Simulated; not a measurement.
# Ag (Im-3m): relaxation followed by a look at the electronic structure in Python

The task is a relaxation followed by a look at the electronic structure, for Ag (Im-3m).

This is Ag in the bcc structure; at room conditions it is fcc.

All numbers are computed with an electronic-structure code, driven from Python. Level of theory: DFT PBEsol, plane waves, PAW.

## 1. Starting point

Symmetry: Im-3m, No. 229, cubic system. Conventional cell: a = 3.311 Å, b = 3.311 Å, c = 3.311 Å, α = 90.00°, β = 90.00°, γ = 90.00°. Around Ag (site symmetry m-3m) lie 8 Ag at 2.87 Å.

The script reads ag.extxyz:

```xyz
1
Lattice="-1.655654 1.655654 1.655654 1.655654 -1.655654 1.655654 1.655654 1.655654 -1.655654" Properties=species:S:1:pos:R:3 pbc="T T T"
Ag    0.00000000    0.00000000    0.00000000
```

## 2. The script

Input file ag_pipeline.py:

```python
"""From the given cell of Ag to a relaxed cell, its gap and its density of states."""

from dataclasses import dataclass

import dft as az
import numpy as np


@dataclass(frozen=True)
class RunConfig:
    filling: str = "methfessel_paxton"
    sigma: float = 0.05


cfg = RunConfig()


def count_gap(report):
    # lowest empty less highest filled band, counting bands; zero where they overlap
    return max(report.get("gap_by_band_count_ev") or 0.0, 0.0)


def with_settings(crystal, spacing):
    return (
        crystal.calculation()
        .pseudopotentials("paw")
        .functional(az.Functional.PBESOL)
        .basis(19 * az.Ha)
        .occupations(cfg.filling, width=cfg.sigma)
        .kpoints(spacing=spacing)
    )


def main() -> None:
    cell = az.Crystal.from_extxyz("ag.extxyz")

    relaxed = with_settings(cell, 0.3).relax(cell=True, force_tolerance=0.01, max_steps=40).checkpoint(write="relax.run", compress=False).run(threads=1, pin="off")
    cell = np.asarray(relaxed.lattice.cell_ang)
    print("relaxed edges (A):", np.linalg.norm(cell, axis=1).round(4), " volume:", round(abs(np.linalg.det(cell)), 3), "A^3")
    for site in relaxed.lattice.sites:
        print(" ", site.symbol, np.round(site.position_frac, 4) + 0.0)

    final = az.Crystal.from_checkpoint("relax.run")
    out = with_settings(final, 0.22).functional("pbesol").stress().band_table().density_of_states(energy_step=0.05).run(threads=1, pin="off")
    report = out.report
    dos = out.density_of_states()
    print(f"pressure at the relaxed cell {np.trace(report['stress_gpa']) / 3:.3f} GPa, gap by band count {count_gap(report):.3f} eV")
    if count_gap(report) == 0:
        print("states/eV at the Fermi level:", round(float(np.interp(dos.fermi_ev, dos.energies_ev, dos.spin_summed_g_bin_mean_per_ev)), 3))


if __name__ == "__main__":
    main()
```

## 3. The calls as engine input

The engine receives this input (first run):

```yaml
crystal:
  lattice:
    - [-1.655654, 1.655654, 1.655654]
    - [1.655654, -1.655654, 1.655654]
    - [1.655654, 1.655654, -1.655654]
  atoms:
    - { symbol: Ag, position: [0.0, 0.0, 0.0] }
basis:
  ecutwfc: 517.016338673772
kpoints:
  mp_grid:
    kspacing: 0.3
hamiltonian:
  xc: pbesol
  pseudopotentials:
    kind: paw
scf:
  occupations:
    method: methfessel_paxton
    width: 0.05
relax:
  f_tol: 0.01
  max_steps: 40
  cell: {}
checkpoint:
  write: relax.run
  compress: false
```

## 4. Running it

Command:

```bash
python ag_pipeline.py
```

Standard output:

```text
relaxed edges (A): [2.7952 2.7952 2.7952]  volume: 16.811 A^3
  Ag [0. 0. 0.]
DeckWarning: crystal.checkpoint: the structure is that of relax.run, a `relax` run, at its step 4: its result, under pbesol at a charge of 0 e; 1 atoms read, 0 with a starting moment [...]
pressure at the relaxed cell -0.183 GPa, gap by band count 0.000 eV
states/eV at the Fermi level: 0.287
```

(Warnings from the package without file and line, shortened.)

Wall time 10 s (1 thread of Arm Neoverse N1, shared host); peak memory 0.47 GiB.

## 5. Inputs of later runs

The engine's inputs for the other runs:

Run 2, against run 1:

```diff
@@ -3,3 +3,3 @@
-    - [-1.655654, 1.655654, 1.655654]
-    - [1.655654, -1.655654, 1.655654]
-    - [1.655654, 1.655654, -1.655654]
+    - [-1.6137836818016025, 1.6137836818016023, 1.6137836818016023]
+    - [1.6137836818016025, -1.6137836818016023, 1.6137836818016023]
+    - [1.6137836818016025, 1.6137836818016023, -1.6137836818016023]
@@ -12 +12 @@
-    kspacing: 0.3
+    kspacing: 0.22
@@ -21,7 +21,5 @@
-relax:
-  f_tol: 0.01
-  max_steps: 40
-  cell: {}
-checkpoint:
-  write: relax.run
-  compress: false
+output:
+  dos:
+    de: 0.05
+  stress: true
+  eigenvalues: true
```

## 6. What each run gave

One row for each of the 2 runs:

```tsv
run	kind of run	k spacing	energy from run 1 (meV/atom)	final volume (Å³/atom)	pressure (GPa)	SCF cycles in all	CPU time (s)
1	relaxation	0.3	0.00	16.81	-0.03	25	5.8
2	single point	0.22	4.23	16.81	-0.18	5	2.9
```

Energies are free energies F = E - TS of the smeared occupations. 

## 7. How the relaxation of run 1 went

Relaxation path:

```
step  E - E(step 1) (eV/cell)  largest force component (eV/Å)  pressure (GPa)  volume (Å³)
   1                   0.0000                          0.0000           -7.23        18.15
   2                  -0.0011                          0.0000            9.86        15.68
   3                  -0.0322                          0.0000           -1.40        17.02
   4                  -0.0332                          0.0000           -0.03        16.81
   5                  -0.0331                          0.0000           -0.03        16.81
```

Step 1 is the start. Step 5 repeats the geometry before it on a plane-wave basis chosen anew for that cell, so its energy need not be comparable with the rows above.

Lengths and angles in the start's conventional setting:

|  | before | after | change |
| --- | --- | --- | --- |
| a (Å) | 3.311 | 3.228 | -2.5 % |
| b (Å) | 3.311 | 3.228 | -2.5 % |
| c (Å) | 3.311 | 3.228 | -2.5 % |
| volume (Å³/atom) | 18.15 | 16.81 | -7.4 % |
| shortest distance (Å) | 2.868 | 2.795 | -2.5 % |
| space group (0.01 Å) | Im-3m | Im-3m | same |

The run keeps the 48 symmetry operations of the start, so it could not have lowered the symmetry.

## 8. What came out

| quantity | value |
| --- | --- |
| runs compared | 2 |
| moves of the relaxation of run 1 | 3 |
| energy gained in run 1 (ahead of the last change of basis) | 33.2 meV/atom |
| last largest force component of run 1 | 0.0000 eV/Å |
| relaxed conventional cell of run 1 | a = 3.228 Å, b = 3.228 Å, c = 3.228 Å, α = 90.00°, β = 90.00°, γ = 90.00° |
| space group at the end of run 1 | Im-3m |

What this shows: In run 1, over 3 moves the cell shrank by 7.4 % in volume, and the space group stayed Im-3m. Reading the output:
- For a metal this k-point mesh is coarse: on a finer one energies can move by several to tens of meV an atom and pressures by half a GPa or more, differences at one mesh by less.
- An absolute Fermi energy rests on an arbitrary zero of the periodic potential and has no direct meaning.
- This isn't the structure that Ag takes at ambient conditions.
- Where the second run takes another functional or mesh than the relaxation, its pressure isn't zero; pressure is positive in compression.
- The density of states is complete only as far up as bands were computed.
